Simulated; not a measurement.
# Mg2ZnO3: a relaxation, part 2 of 3

The task: find the equilibrium cell of Mg2ZnO3.

DFT LDA, scalar-relativistic, plane waves, PAW. Earlier steps stand in the parts before.

## 3. A loose first relaxation

Edit input.yaml of step 2 so:

```diff
@@ -24 +24,6 @@
   eigenvalues: true
+relax:
+  adjacent_minimum: "off"
+  f_tol: 0.05
+  max_steps: 80
+  cell: { stress_tol: 0.5 }
```

Run with:

```bash
dft run input.yaml --threads 1 --pin off --max-ram 2560MiB --backend cpu --events-out ev --progress --plain --runs-dir out
```

What it wrote:

```text
Warning: RAYON_NUM_THREADS=1 ignored (pool sized by the plan → 1); use --threads N
Engine: dft, aarch64-unknown-linux-gnu
Pseudopotentials: kind: paw
Pseudopotential: Mg, paw, valence charge 10, recommended cutoff 420 eV (normal), Mg.paw
Pseudopotential: Zn, paw, valence charge 12, recommended cutoff 420 eV (normal), Zn.paw
Pseudopotential: O, paw, valence charge 6, recommended cutoff 420 eV (normal), O.paw
Functional definition: SPW92
  exchange = slater_x
  correlation = pw_c
Crystal: 6 atoms, lattice volume = 58.980 Å³
Basis set: ecut = 420 eV, 1165 PW (Γ)
Bands: 31, of which v1, the nominal top of the filled ones, is band 25 counted from 1 (24 counted from 0)
Symmetry: 12 space group operations
Space group: P-3m1 (ITA 164), of the structure as read, at distance tolerance 3.9e-5 Å
k-points: 24 of 144
Non-local potential: Mg, projectors of the file, l = 0: 3, l = 1: 2, l = 2: 1
Non-local potential: Zn, projectors of the file, l = 0: 2, l = 1: 2, l = 2: 3, l = 3: 1
Non-local potential: O, projectors of the file, l = 0: 2, l = 1: 2, l = 2: 1
PAW form: soft (Blöchl's): semilocal exchange-correlation on the pseudo side does not see the compensation charge
PAW frozen core: Mg, regenerated for the run's functional, and the local potential with it (the file was generated under x = pbe(κ = 0.804, μ = 0.2195149727645171), c = pbe(β = 0.06672455060314922))
PAW frozen core: Zn, regenerated for the run's functional, and the local potential with it (the file was generated under x = pbe(κ = 0.804, μ = 0.2195149727645171), c = pbe(β = 0.06672455060314922))
PAW frozen core: O, regenerated for the run's functional, and the local potential with it (the file was generated under x = pbe(κ = 0.804, μ = 0.2195149727645171), c = pbe(β = 0.06672455060314922))
PAW one-centre angular grid: Mg, 110 points (default); XC on 64 Gauss nodes
PAW one-centre angular grid: Zn, 590 points (default); XC on 64 Gauss nodes
PAW one-centre angular grid: O, 110 points (default); XC on 64 Gauss nodes
Initial density: superposition of atomic densities (neutral atoms: chi_scale 0, normalization atom), corrected by the library's trained network
Initial wavefunctions: pseudopotential atomic-orbital guess
Functional: x = slater, c = lda
SCF iter   1: F=—  HF=-8721.772106 eV  |F-HF|=—  |Δ(HF+E_count)|=         —  Δρ=1.80e-2  dr2=1.57e-1  ethr=1.77e-3  ⟨swp⟩=5.6  Hψ=3215  notcnv=0
preconditioner: auto → Resta (q_TF=auto, 2.654 Å⁻¹)  ε∞=4.9  [insulator: Δε(μ)=2.680 eV  Ē_g=14.329 eV  σ=0.100 eV  W_gap=1.00  n_scr=24 (ndim 8)  ℏωp=28.2 eV  f_vac=0.000  D(μ)=0.00/eV (n_scr^D=0)  ε∞_Penn≈4.9]
SCF iter   2: F=—  HF=-8721.726768 eV  |F-HF|=—  |Δ(HF+E_count)|=   4.53e-2  Δρ=6.71e-3  dr2=2.59e-2  ethr=3.14e-4  ⟨swp⟩=3.0  Hψ=1422  notcnv=0  defer=36
SCF iter   3: F=—  HF=-8721.719422 eV  |F-HF|=—  |Δ(HF+E_count)|=   7.35e-3  Δρ=2.46e-3  dr2=1.85e-3  ethr=5.19e-5  ⟨swp⟩=2.1  Hψ=1049  notcnv=0  defer=36
SCF iter   4: F=—  HF=-8721.718579 eV  |F-HF|=—  |Δ(HF+E_count)|=   8.43e-4  Δρ=8.95e-4  dr2=3.47e-4  ethr=3.71e-6  ⟨swp⟩=2.0  Hψ=1039  notcnv=0  defer=36
SCF iter   5: F=—  HF=-8721.718438 eV  |F-HF|=—  |Δ(HF+E_count)|=   1.42e-4  Δρ=2.04e-4  dr2=2.20e-5  ethr=6.94e-7  ⟨swp⟩=2.3  Hψ=1259  notcnv=0  defer=40
SCF iter   6: F=—  HF=-8721.718433 eV  |F-HF|=—  |Δ(HF+E_count)|=   4.95e-6  Δρ=6.35e-5  dr2=3.85e-6  ethr=4.40e-8  ⟨swp⟩=1.8  Hψ=1081  notcnv=0  defer=40
SCF iter   7: F=—  HF=-8721.718431 eV  |F-HF|=—  |Δ(HF+E_count)|=   1.13e-6  Δρ=1.50e-5  dr2=2.96e-7  ethr=7.71e-9  ⟨swp⟩=2.9  Hψ=1330  notcnv=0  defer=40
SCF iter   8: F=-8721.718431 eV  HF=-8721.718431 eV  |F-HF|=2.43e-8  |Δ(HF+E_count)|=   1.38e-7  Δρ=5.81e-6  dr2=2.00e-8  ethr=2.00e-10  ⟨swp⟩=8.2  Hψ=3308  notcnv=0
SCF 1 converged in 8 iterations: F = -8721.718431 eV  dr2 = 2.00e-8
relax step   1: F+E_penalty+E_count = -8721.71843131 eV  Δ(F+E_penalty+E_count) = +0.000e0 eV  max|allowed force component| = 2.209e-1 eV/Å  Δτ_max = 0.0000 Å  P = -11.889 GPa  Ω = 58.980 Å³  (8 SCF iters, dr2 threshold 1.00e-7 eV, accepted)
Crystal: 6 atoms, lattice volume = 56.749 Å³
Basis set: ecut = 420 eV, 1057 PW (Γ)
Initial density: handed on by an earlier stage of this run
Initial wavefunctions: those handed on with the density
iter 1 solved again at ethr=1.99e-5 eV; its pass at ethr=3.10e-3 eV (dr2=9.94e-3 eV) is discarded
SCF iter   1: F=—  HF=-8721.863457 eV  |F-HF|=—  |Δ(HF+E_count)|=         —  Δρ=4.57e-3  dr2=9.90e-3  ethr=1.99e-5  ⟨swp⟩=1.0  Hψ=3602  notcnv=0
preconditioner: auto → Resta (q_TF=auto, 2.671 Å⁻¹)  ε∞=4.8  [insulator: Δε(μ)=3.135 eV  Ē_g=14.776 eV  σ=0.100 eV  W_gap=1.00  n_scr=24 (ndim 8)  ℏωp=28.7 eV  f_vac=0.000  D(μ)=0.00/eV (n_scr^D=0)  ε∞_Penn≈4.8]
SCF iter   2: F=—  HF=-8721.860767 eV  |F-HF|=—  |Δ(HF+E_count)|=   2.69e-3  Δρ=1.73e-3  dr2=2.08e-3  ethr=1.98e-5  ⟨swp⟩=2.3  Hψ=1081  notcnv=0
SCF iter   3: F=—  HF=-8721.860309 eV  |F-HF|=—  |Δ(HF+E_count)|=   4.58e-4  Δρ=8.39e-4  dr2=3.79e-4  ethr=4.17e-6  ⟨swp⟩=2.0  Hψ=1077  notcnv=0
SCF iter   4: F=—  HF=-8721.860164 eV  |F-HF|=—  |Δ(HF+E_count)|=   1.45e-4  Δρ=3.09e-4  dr2=8.74e-5  ethr=7.59e-7  ⟨swp⟩=2.0  Hψ=1080  notcnv=0
SCF iter   5: F=—  HF=-8721.860144 eV  |F-HF|=—  |Δ(HF+E_count)|=   2.08e-5  Δρ=6.52e-5  dr2=6.72e-6  ethr=1.75e-7  ⟨swp⟩=2.2  Hψ=922  notcnv=0
SCF iter   6: F=—  HF=-8721.860141 eV  |F-HF|=—  |Δ(HF+E_count)|=   2.70e-6  Δρ=2.65e-5  dr2=6.92e-7  ethr=1.34e-8  ⟨swp⟩=2.8  Hψ=1383  notcnv=0
SCF iter   7: F=-8721.860141 eV  HF=-8721.860141 eV  |F-HF|=7.13e-8  |Δ(HF+E_count)|=   2.78e-7  Δρ=9.69e-6  dr2=9.99e-8  ethr=1.20e-9  ⟨swp⟩=5.3  Hψ=3189  notcnv=0
SCF 2 converged in 7 iterations: F = -8721.860141 eV  dr2 = 9.99e-8
relax step   2: F+E_penalty+E_count = -8721.86014055 eV  Δ(F+E_penalty+E_count) = -1.417e-1 eV  max|allowed force component| = 3.006e-2 eV/Å  Δτ_max = 0.0139 Å  P = -5.979 GPa  Ω = 56.749 Å³  energy of the carried Pulay correction = +1.251e-2 eV  (7 SCF iters, dr2 threshold 6.00e-7 eV, accepted)
Crystal: 6 atoms, lattice volume = 54.613 Å³
iter 1 solved again at ethr=2.13e-5 eV; its pass at ethr=3.10e-3 eV (dr2=1.06e-2 eV) is discarded
SCF iter   1: F=—  HF=-8721.912172 eV  |F-HF|=—  |Δ(HF+E_count)|=         —  Δρ=4.61e-3  dr2=1.06e-2  ethr=2.13e-5  ⟨swp⟩=1.0  Hψ=3657  notcnv=0
preconditioner: auto → Resta (q_TF=auto, 2.688 Å⁻¹)  ε∞=4.8  [insulator: Δε(μ)=3.403 eV  Ē_g=15.117 eV  σ=0.100 eV  W_gap=1.00  n_scr=24 (ndim 8)  ℏωp=29.3 eV  f_vac=0.000  D(μ)=0.00/eV (n_scr^D=0)  ε∞_Penn≈4.8]
SCF iter   2: F=—  HF=-8721.909356 eV  |F-HF|=—  |Δ(HF+E_count)|=   2.82e-3  Δρ=1.69e-3  dr2=2.35e-3  ethr=2.12e-5  ⟨swp⟩=2.2  Hψ=1045  notcnv=0
SCF iter   3: F=—  HF=-8721.908818 eV  |F-HF|=—  |Δ(HF+E_count)|=   5.38e-4  Δρ=8.50e-4  dr2=4.23e-4  ethr=4.71e-6  ⟨swp⟩=2.0  Hψ=1069  notcnv=0
SCF iter   4: F=—  HF=-8721.908654 eV  |F-HF|=—  |Δ(HF+E_count)|=   1.64e-4  Δρ=3.08e-4  dr2=1.07e-4  ethr=8.46e-7  ⟨swp⟩=2.0  Hψ=1080  notcnv=0
SCF iter   5: F=—  HF=-8721.908623 eV  |F-HF|=—  |Δ(HF+E_count)|=   3.06e-5  Δρ=8.14e-5  dr2=9.78e-6  ethr=2.15e-7  ⟨swp⟩=2.2  Hψ=957  notcnv=0
SCF iter   6: F=—  HF=-8721.908619 eV  |F-HF|=—  |Δ(HF+E_count)|=   4.15e-6  Δρ=2.96e-5  dr2=8.40e-7  ethr=1.96e-8  ⟨swp⟩=2.8  Hψ=1304  notcnv=0
SCF iter   7: F=-8721.908619 eV  HF=-8721.908619 eV  |F-HF|=5.26e-8  |Δ(HF+E_count)|=   2.70e-7  Δρ=1.05e-5  dr2=7.73e-8  ethr=1.20e-9  ⟨swp⟩=5.5  Hψ=3245  notcnv=0
SCF 3 converged in 7 iterations: F = -8721.908619 eV  dr2 = 7.73e-8
relax step   3: F+E_penalty+E_count = -8721.90861873 eV  Δ(F+E_penalty+E_count) = -4.848e-2 eV  max|allowed force component| = 5.438e-2 eV/Å  Δτ_max = 0.0052 Å  P = +0.769 GPa  Ω = 54.613 Å³  energy of the carried Pulay correction = +2.496e-2 eV  (7 SCF iters, dr2 threshold 6.00e-7 eV, accepted)
Crystal: 6 atoms, lattice volume = 54.831 Å³
iter 1 solved again at ethr=3.29e-7 eV; its pass at ethr=3.10e-3 eV (dr2=1.65e-4 eV) is discarded
SCF iter   1: F=—  HF=-8721.908023 eV  |F-HF|=—  |Δ(HF+E_count)|=         —  Δρ=6.46e-4  dr2=1.55e-4  ethr=3.29e-7  ⟨swp⟩=2.0  Hψ=3341  notcnv=0
preconditioner: auto → Resta (q_TF=auto, 2.687 Å⁻¹)  ε∞=4.8  [insulator: Δε(μ)=3.352 eV  Ē_g=15.063 eV  σ=0.100 eV  W_gap=1.00  n_scr=24 (ndim 8)  ℏωp=29.2 eV  f_vac=0.000  D(μ)=0.00/eV (n_scr^D=0)  ε∞_Penn≈4.8]
SCF iter   2: F=—  HF=-8721.907986 eV  |F-HF|=—  |Δ(HF+E_count)|=   3.76e-5  Δρ=2.69e-4  dr2=3.06e-5  ethr=3.09e-7  ⟨swp⟩=2.0  Hψ=1026  notcnv=0
SCF iter   3: F=—  HF=-8721.907980 eV  |F-HF|=—  |Δ(HF+E_count)|=   5.39e-6  Δρ=1.17e-4  dr2=5.49e-6  ethr=6.13e-8  ⟨swp⟩=2.0  Hψ=1079  notcnv=0
SCF iter   4: F=—  HF=-8721.907978 eV  |F-HF|=—  |Δ(HF+E_count)|=   2.09e-6  Δρ=3.95e-5  dr2=9.61e-7  ethr=1.10e-8  ⟨swp⟩=2.0  Hψ=1080  notcnv=0
iter 5 did not close the SCF: its close was put off for the readings that it lacked (scf_convergence_deferred on its scf_iter line)
SCF iter   5: F=-8721.907978 eV  HF=-8721.907978 eV  |F-HF|=6.82e-8  |Δ(HF+E_count)|=   1.50e-7  Δρ=9.93e-6  dr2=9.26e-8  ethr=1.92e-9  ⟨swp⟩=2.1  Hψ=1263  notcnv=0
SCF iter   6: F=-8721.907978 eV  HF=-8721.907978 eV  |F-HF|=7.66e-9  |Δ(HF+E_count)|=   3.05e-8  Δρ=2.69e-6  dr2=8.96e-9  ethr=1.85e-10  ⟨swp⟩=2.0  Hψ=2304  notcnv=0
SCF 4 converged in 6 iterations: F = -8721.907978 eV  dr2 = 8.96e-9
relax step   4: F+E_penalty+E_count = -8721.90797799 eV  Δ(F+E_penalty+E_count) = +6.407e-4 eV  max|allowed force component| = 1.926e-2 eV/Å  Δτ_max = 0.0028 Å  P = +0.014 GPa  Ω = 54.831 Å³  energy of the carried Pulay correction = +2.367e-2 eV  (6 SCF iters, dr2 threshold 6.00e-7 eV, accepted)
Initial wavefunctions: pseudopotential atomic-orbital guess (no wavefunctions were taken with the density)
iter 1 solved again at ethr=8.65e-8 eV; its pass at ethr=3.10e-3 eV (dr2=4.33e-5 eV) is discarded
SCF iter   1: F=—  HF=-8721.891428 eV  |F-HF|=—  |Δ(HF+E_count)|=         —  Δρ=6.39e-4  dr2=3.23e-5  ethr=8.65e-8  ⟨swp⟩=2.8  Hψ=4977  notcnv=0
preconditioner: auto → Resta (q_TF=auto, 2.687 Å⁻¹)  ε∞=4.8  [insulator: Δε(μ)=3.354 eV  Ē_g=15.066 eV  σ=0.100 eV  W_gap=1.00  n_scr=24 (ndim 8)  ℏωp=29.2 eV  f_vac=0.000  D(μ)=0.00/eV (n_scr^D=0)  ε∞_Penn≈4.8]
SCF iter   2: F=—  HF=-8721.891425 eV  |F-HF|=—  |Δ(HF+E_count)|=   2.19e-6  Δρ=3.19e-4  dr2=8.72e-6  ethr=6.45e-8  ⟨swp⟩=2.0  Hψ=1076  notcnv=0
SCF iter   3: F=—  HF=-8721.891423 eV  |F-HF|=—  |Δ(HF+E_count)|=   2.23e-6  Δρ=7.13e-5  dr2=5.79e-7  ethr=1.74e-8  ⟨swp⟩=2.0  Hψ=1080  notcnv=0
SCF iter   4: F=—  HF=-8721.891422 eV  |F-HF|=—  |Δ(HF+E_count)|=   6.74e-7  Δρ=2.50e-5  dr2=1.73e-7  ethr=1.16e-9  ⟨swp⟩=2.0  Hψ=1080  notcnv=0
iter 5 did not close the SCF: its close was put off for the readings that it lacked (scf_convergence_deferred on its scf_iter line)
SCF iter   5: F=-8721.891422 eV  HF=-8721.891422 eV  |F-HF|=2.76e-9  |Δ(HF+E_count)|=   5.43e-8  Δρ=4.27e-6  dr2=5.14e-9  ethr=3.45e-10  ⟨swp⟩=2.0  Hψ=1080  notcnv=0
SCF iter   6: F=-8721.891422 eV  HF=-8721.891422 eV  |F-HF|=7.82e-11  |Δ(HF+E_count)|=   2.39e-9  Δρ=1.12e-6  dr2=2.50e-10  ethr=1.03e-11  ⟨swp⟩=3.0  Hψ=2586  notcnv=0
SCF 5 converged in 6 iterations: F = -8721.891422 eV  dr2 = 2.50e-10
relax step   5: F+E_penalty+E_count = -8721.89142239 eV  Δ(F+E_penalty+E_count) = +1.656e-2 eV  max|allowed force component| = 1.645e-2 eV/Å  Δτ_max = 0.0000 Å  P = -0.502 GPa  Ω = 54.831 Å³  stress off target by 5.10e-1 GPa  SCF on the basis re-selected at this cell (its energy is not comparable with the rows above)  (6 SCF iters)
basis re-selected at this cell: Δ(F+E_penalty+E_count) = +1.656e-2 eV, ΔP = -0.516 GPa vs the last step (what re-selecting the basis moved, of the pressure what is left beyond the Pulay correction that the steps carried, after the strain that the cell walked since its last selection, with what the two solves' SCF thresholds leave and, on support functions, any second-order correction that the steps lacked; it is no measure of the basis error at this ecutwfc). The dense FFT grid was sized anew with the basis: this SCF ran on 20×20×50 points, the steps before it on 24×24×50, so part of this shift can come from that change (see relax.cell in the input reference). This SCF's stress stands 5.10e-1 GPa from its target on what of the cell is left free (relax.cell.stress_tol is 5.00e-1 GPa) and its largest allowed force component is 1.64e-2 eV/Å (relax.f_tol is 5.00e-2 eV/Å): not within both, so this SCF does not close the relaxation
Crystal: 6 atoms, lattice volume = 54.682 Å³
iter 1 solved again at ethr=1.25e-7 eV; its pass at ethr=3.10e-3 eV (dr2=6.24e-5 eV) is discarded
SCF iter   1: F=—  HF=-8721.892546 eV  |F-HF|=—  |Δ(HF+E_count)|=         —  Δρ=3.60e-4  dr2=5.86e-5  ethr=1.25e-7  ⟨swp⟩=2.0  Hψ=3311  notcnv=0
preconditioner: auto → Resta (q_TF=auto, 2.688 Å⁻¹)  ε∞=4.8  [insulator: Δε(μ)=3.375 eV  Ē_g=15.092 eV  σ=0.100 eV  W_gap=1.00  n_scr=24 (ndim 8)  ℏωp=29.3 eV  f_vac=0.000  D(μ)=0.00/eV (n_scr^D=0)  ε∞_Penn≈4.8]
SCF iter   2: F=—  HF=-8721.892530 eV  |F-HF|=—  |Δ(HF+E_count)|=   1.60e-5  Δρ=1.29e-4  dr2=1.13e-5  ethr=1.17e-7  ⟨swp⟩=2.1  Hψ=1046  notcnv=0
SCF iter   3: F=—  HF=-8721.892528 eV  |F-HF|=—  |Δ(HF+E_count)|=   2.52e-6  Δρ=6.30e-5  dr2=1.99e-6  ethr=2.27e-8  ⟨swp⟩=2.1  Hψ=1073  notcnv=0
iter 4 did not close the SCF: its close was put off for the readings that it lacked (scf_convergence_deferred on its scf_iter line)
SCF iter   4: F=-8721.892527 eV  HF=-8721.892527 eV  |F-HF|=3.37e-7  |Δ(HF+E_count)|=   7.36e-7  Δρ=2.34e-5  dr2=4.74e-7  ethr=3.98e-9  ⟨swp⟩=2.0  Hψ=1080  notcnv=0
iter 5 did not close the SCF: its close was put off for the readings that it lacked (scf_convergence_deferred on its scf_iter line)
SCF iter   5: F=-8721.892527 eV  HF=-8721.892527 eV  |F-HF|=2.99e-8  |Δ(HF+E_count)|=   1.15e-7  Δρ=5.11e-6  dr2=3.68e-8  ethr=9.47e-10  ⟨swp⟩=2.3  Hψ=981  notcnv=0
SCF iter   6: F=-8721.892527 eV  HF=-8721.892527 eV  |F-HF|=3.76e-9  |Δ(HF+E_count)|=   1.45e-8  Δρ=2.10e-6  dr2=4.32e-9  ethr=7.35e-11  ⟨swp⟩=2.0  Hψ=2248  notcnv=0
SCF 6 converged in 6 iterations: F = -8721.892527 eV  dr2 = 4.32e-9
relax step   6: F+E_penalty+E_count = -8721.89252710 eV  Δ(F+E_penalty+E_count) = -1.105e-3 eV  max|allowed force component| = 3.494e-3 eV/Å  Δτ_max = 0.0005 Å  P = +0.015 GPa  Ω = 54.682 Å³  energy of the carried Pulay correction = +8.617e-4 eV  (6 SCF iters, dr2 threshold 6.00e-7 eV, accepted)
iter 1 solved again at ethr=4.33e-8 eV; its pass at ethr=3.10e-3 eV (dr2=2.17e-5 eV) is discarded
SCF iter   1: F=—  HF=-8721.891372 eV  |F-HF|=—  |Δ(HF+E_count)|=         —  Δρ=3.98e-5  dr2=1.39e-7  ethr=4.33e-8  ⟨swp⟩=3.6  Hψ=5379  notcnv=0
preconditioner: auto → Resta (q_TF=auto, 2.688 Å⁻¹)  ε∞=4.8  [insulator: Δε(μ)=3.372 eV  Ē_g=15.090 eV  σ=0.100 eV  W_gap=1.00  n_scr=24 (ndim 8)  ℏωp=29.3 eV  f_vac=0.000  D(μ)=0.00/eV (n_scr^D=0)  ε∞_Penn≈4.8]
SCF iter   2: F=—  HF=-8721.891371 eV  |F-HF|=—  |Δ(HF+E_count)|=   9.47e-7  Δρ=1.92e-5  dr2=3.10e-8  ethr=2.78e-10  ⟨swp⟩=2.1  Hψ=1240  notcnv=0
iter 3 did not close the SCF: its close was put off for the readings that it lacked (scf_convergence_deferred on its scf_iter line)
SCF iter   3: F=-8721.891371 eV  HF=-8721.891371 eV  |F-HF|=4.29e-9  |Δ(HF+E_count)|=   5.28e-9  Δρ=4.13e-6  dr2=2.31e-9  ethr=6.20e-11  ⟨swp⟩=2.0  Hψ=1080  notcnv=0
iter 4 did not close the SCF: its close was put off for the readings that it lacked (scf_convergence_deferred on its scf_iter line)
SCF iter   4: F=-8721.891371 eV  HF=-8721.891371 eV  |F-HF|=1.29e-9  |Δ(HF+E_count)|=   1.13e-9  Δρ=1.58e-6  dr2=9.49e-10  ethr=4.63e-12  ⟨swp⟩=2.0  Hψ=1080  notcnv=0
iter 5 did not close the SCF: its close was put off for the readings that it lacked (scf_convergence_deferred on its scf_iter line)
SCF iter   5: F=-8721.891371 eV  HF=-8721.891371 eV  |F-HF|=1.49e-10  |Δ(HF+E_count)|=  3.51e-10  Δρ=3.45e-7  dr2=1.54e-10  ethr=1.90e-12  ⟨swp⟩=2.0  Hψ=1080  notcnv=0
SCF iter   6: F=-8721.891371 eV  HF=-8721.891371 eV  |F-HF|=2.18e-11  |Δ(HF+E_count)|=  5.09e-11  Δρ=1.16e-7  dr2=2.14e-11  ethr=1.00e-12  ⟨swp⟩=2.0  Hψ=2157  notcnv=0
SCF 7 converged in 6 iterations: F = -8721.891371 eV  dr2 = 2.14e-11
relax step   7: F+E_penalty+E_count = -8721.89137148 eV  Δ(F+E_penalty+E_count) = +1.156e-3 eV  max|allowed force component| = 3.490e-3 eV/Å  Δτ_max = 0.0000 Å  P = -0.000 GPa  Ω = 54.682 Å³  stress off target by 2.48e-2 GPa  SCF on the basis re-selected at this cell (its energy is not comparable with the rows above)  (6 SCF iters)
basis re-selected at this cell: Δ(F+E_penalty+E_count) = +1.156e-3 eV, ΔP = -0.015 GPa vs the last step (what re-selecting the basis moved, of the pressure what is left beyond the Pulay correction that the steps carried, after the strain that the cell walked since its last selection, with what the two solves' SCF thresholds leave and, on support functions, any second-order correction that the steps lacked; it is no measure of the basis error at this ecutwfc). This SCF's stress stands 2.48e-2 GPa from its target on what of the cell is left free (relax.cell.stress_tol is 5.00e-1 GPa) and its largest allowed force component is 3.49e-3 eV/Å (relax.f_tol is 5.00e-2 eV/Å): within both
SCF converged after 6 iterations
Free energy (F): -8721.891371 eV
Harris-Foulkes:  -8721.891371 eV  (|F-HF|=2.18e-11)
Internal energy: -8721.891371 eV  (E = F + TS)
E sigma→0 (E₀):  -8721.891371 eV
Fermi energy:    10.785014 eV
--- Per-component energies (eV) ---
  E_band       = -491.269593
  E_kinetic    = 818.666563
  E_local      = -4850.746951  (includes V_loc(G=0)·N_el)
  E_nonlocal   = 965.639842
  E_hartree    = 1782.209277
  E_xc         = -415.636671
  E_vxc        = -414.900739  (∫ρ·V_xc dr)
  E_paw        = -2745.892392  (= ΣΔE_a)
  E_vpaw       = -574.354087  (= ΣTr[D̂ρ^β])
  E_aug_tail   = 0.007245  (compensation charges beyond the density's cutoff)
  E_ewald      = -4278.287149
  E_core_change = 2.148864  (= ΣΔE_core)
  E_smearing   = -0.000000  (= −TS)
  E_closure    = 0.000000  (closes the sum)
  Σ components = -8721.891371   (vs F -8721.891371, Δ=0.00e0)
--- Forces (eV/Å), atoms counted from 1 ---
  atom   1  Mg     0.00000000    -0.00000000    -0.00348964
  atom   2  Mg    -0.00000000     0.00000000     0.00348964
  atom   3  Zn     0.00000000     0.00000000     0.00000000
  atom   4  O      0.00000000    -0.00000000     0.00183022
  atom   5  O      0.00000000     0.00000000    -0.00183022
  atom   6  O      0.00000000     0.00000000     0.00000000
  max |Σ_I F_I| component: 9.25e-18 eV/Å
--- Stress (GPa, compression-positive) ---
        0.011957      -0.000000      -0.000000
        0.000000       0.011957       0.000000
       -0.000000       0.000000      -0.024842
  P = ⅓ Tr σ = -0.0003 GPa (-0.003 kbar)
--- Band table (eV; the first three rows and the last of 24) ---
  k-point 0: bands = ["-62.7310", "-62.7255", "-30.2085", "-30.1575", "-30.1372", "-30.1372", "-30.1320", "-30.1320", "-8.7664", "-7.7542", "-7.5062", "3.1663", "4.1288", "4.1288", "4.8190", "4.8715", "4.8715", "5.6861", "7.9693", "7.9693", "8.5010", "8.5160", "8.5160", "9.0102", "9.0102", "12.4702", "15.6838", "16.0643", "20.7177", "21.1573", "23.7861"]
  k-point 1: bands = ["-62.7310", "-62.7255", "-30.2084", "-30.1576", "-30.1372", "-30.1372", "-30.1320", "-30.1320", "-8.6882", "-8.0391", "-7.2892", "2.9397", "4.1283", "4.1283", "4.8714", "4.8714", "5.0739", "5.9720", "7.9754", "8.0311", "8.0311", "8.4067", "8.4067", "9.0589", "9.0589", "12.9379", "15.2726", "16.1205", "20.9043", "21.4205", "23.7323"]
  k-point 2: bands = ["-62.7310", "-62.7255", "-30.2084", "-30.1576", "-30.1372", "-30.1372", "-30.1320", "-30.1320", "-8.5445", "-8.2916", "-7.1702", "2.7645", "4.1278", "4.1278", "4.8713", "4.8713", "5.1975", "6.8787", "6.9398", "8.1684", "8.1684", "8.2313", "8.2313", "9.0978", "9.0978", "13.5393", "14.7438", "16.1310", "21.0382", "22.0828", "22.9895"]
  k-point 23: bands = ["-62.7205", "-62.7205", "-30.1942", "-30.1925", "-30.1925", "-30.1753", "-30.1590", "-30.1590", "-7.1162", "-7.1162", "-6.7725", "3.6826", "3.6826", "3.7394", "4.3560", "4.3560", "5.4439", "5.4572", "5.4572", "5.6229", "6.6679", "6.6679", "7.2185", "8.1805", "8.1805", "17.1727", "18.8076", "18.8076", "19.2480", "20.5256", "20.5256"]
--- Relaxed structure (5 steps of the walk, 5 accepted, 2 SCFs on fresh bases) ---
  F+E_penalty+E_count = -8721.89137148 eV   max|allowed force component| = 3.490e-3 eV/Å   (the final SCF, on the basis selected at the relaxed cell)
  cell:  # Å, volume = 54.6819 Å³
    - [2.958796113707001, 6.252701178010119e-36, -1.1279755465492646e-17]
    - [-1.4793980568535006, 2.562392599088933, 5.639877732746313e-18]
    - [-2.7533014476939025e-17, -1.3675076420972768e-32, 7.212445511715793]
  atoms:
    - { symbol: Mg, position: [0.33333333333333326, 0.6666666666666665, 0.6662667260486029] }
    - { symbol: Mg, position: [0.6666666666666666, 0.33333333333333326, 0.3337332739513966] }
    - { symbol: Zn, position: [3.6297956855873415e-35, 6.543020499478221e-35, 1.7085621288709295e-20] }
    - { symbol: O, position: [0.33333333333333326, 0.6666666666666665, 0.1711569406030181] }
    - { symbol: O, position: [0.6666666666666666, 0.33333333333333326, 0.8288430593969818] }
    - { symbol: O, position: [0.0, -1.300966332775631e-34, 0.4999999999999999] }
```

It took 19 s on 1 thread of Arm Neoverse V1, shared host; peak memory 0.34 GiB.

Step by step:

| step | energy from step 1 (eV/cell) | largest force component (eV/Å) | pressure (GPa) | volume (Å³) |
| --- | --- | --- | --- | --- |
| 1 | 0.0000 | 0.2209 | -11.89 | 58.98 |
| 2 | -0.1417 | 0.0301 | -5.98 | 56.75 |
| 3 | -0.1902 | 0.0544 | 0.77 | 54.61 |
| 4 | -0.1895 | 0.0193 | 0.01 | 54.83 |
| 5 | -0.1730 | 0.0164 | -0.50 | 54.83 |
| 6 | -0.1741 | 0.0035 | 0.01 | 54.68 |
| 7 | -0.1729 | 0.0035 | 0.00 | 54.68 |

Step 1 is the start. Steps 5, 7 each repeat the geometry before them on a plane-wave basis chosen anew, so the energy can jump there without any move.

|  | before | after | change |
| --- | --- | --- | --- |
| a (Å) | 3.033 | 2.959 | -2.4 % |
| b (Å) | 3.033 | 2.959 | -2.4 % |
| c (Å) | 7.403 | 7.212 | -2.6 % |
| volume (Å³/atom) | 9.83 | 9.11 | -7.3 % |
| shortest distance (Å) | 2.121 | 2.072 | -2.3 % |
| space group (0.01 Å) | P-3m1 | P-3m1 | same |

Forces and stress were held to the start's 12 operations: a distortion of lower symmetry was not tested.

(Part 2 of 3 ends here.)
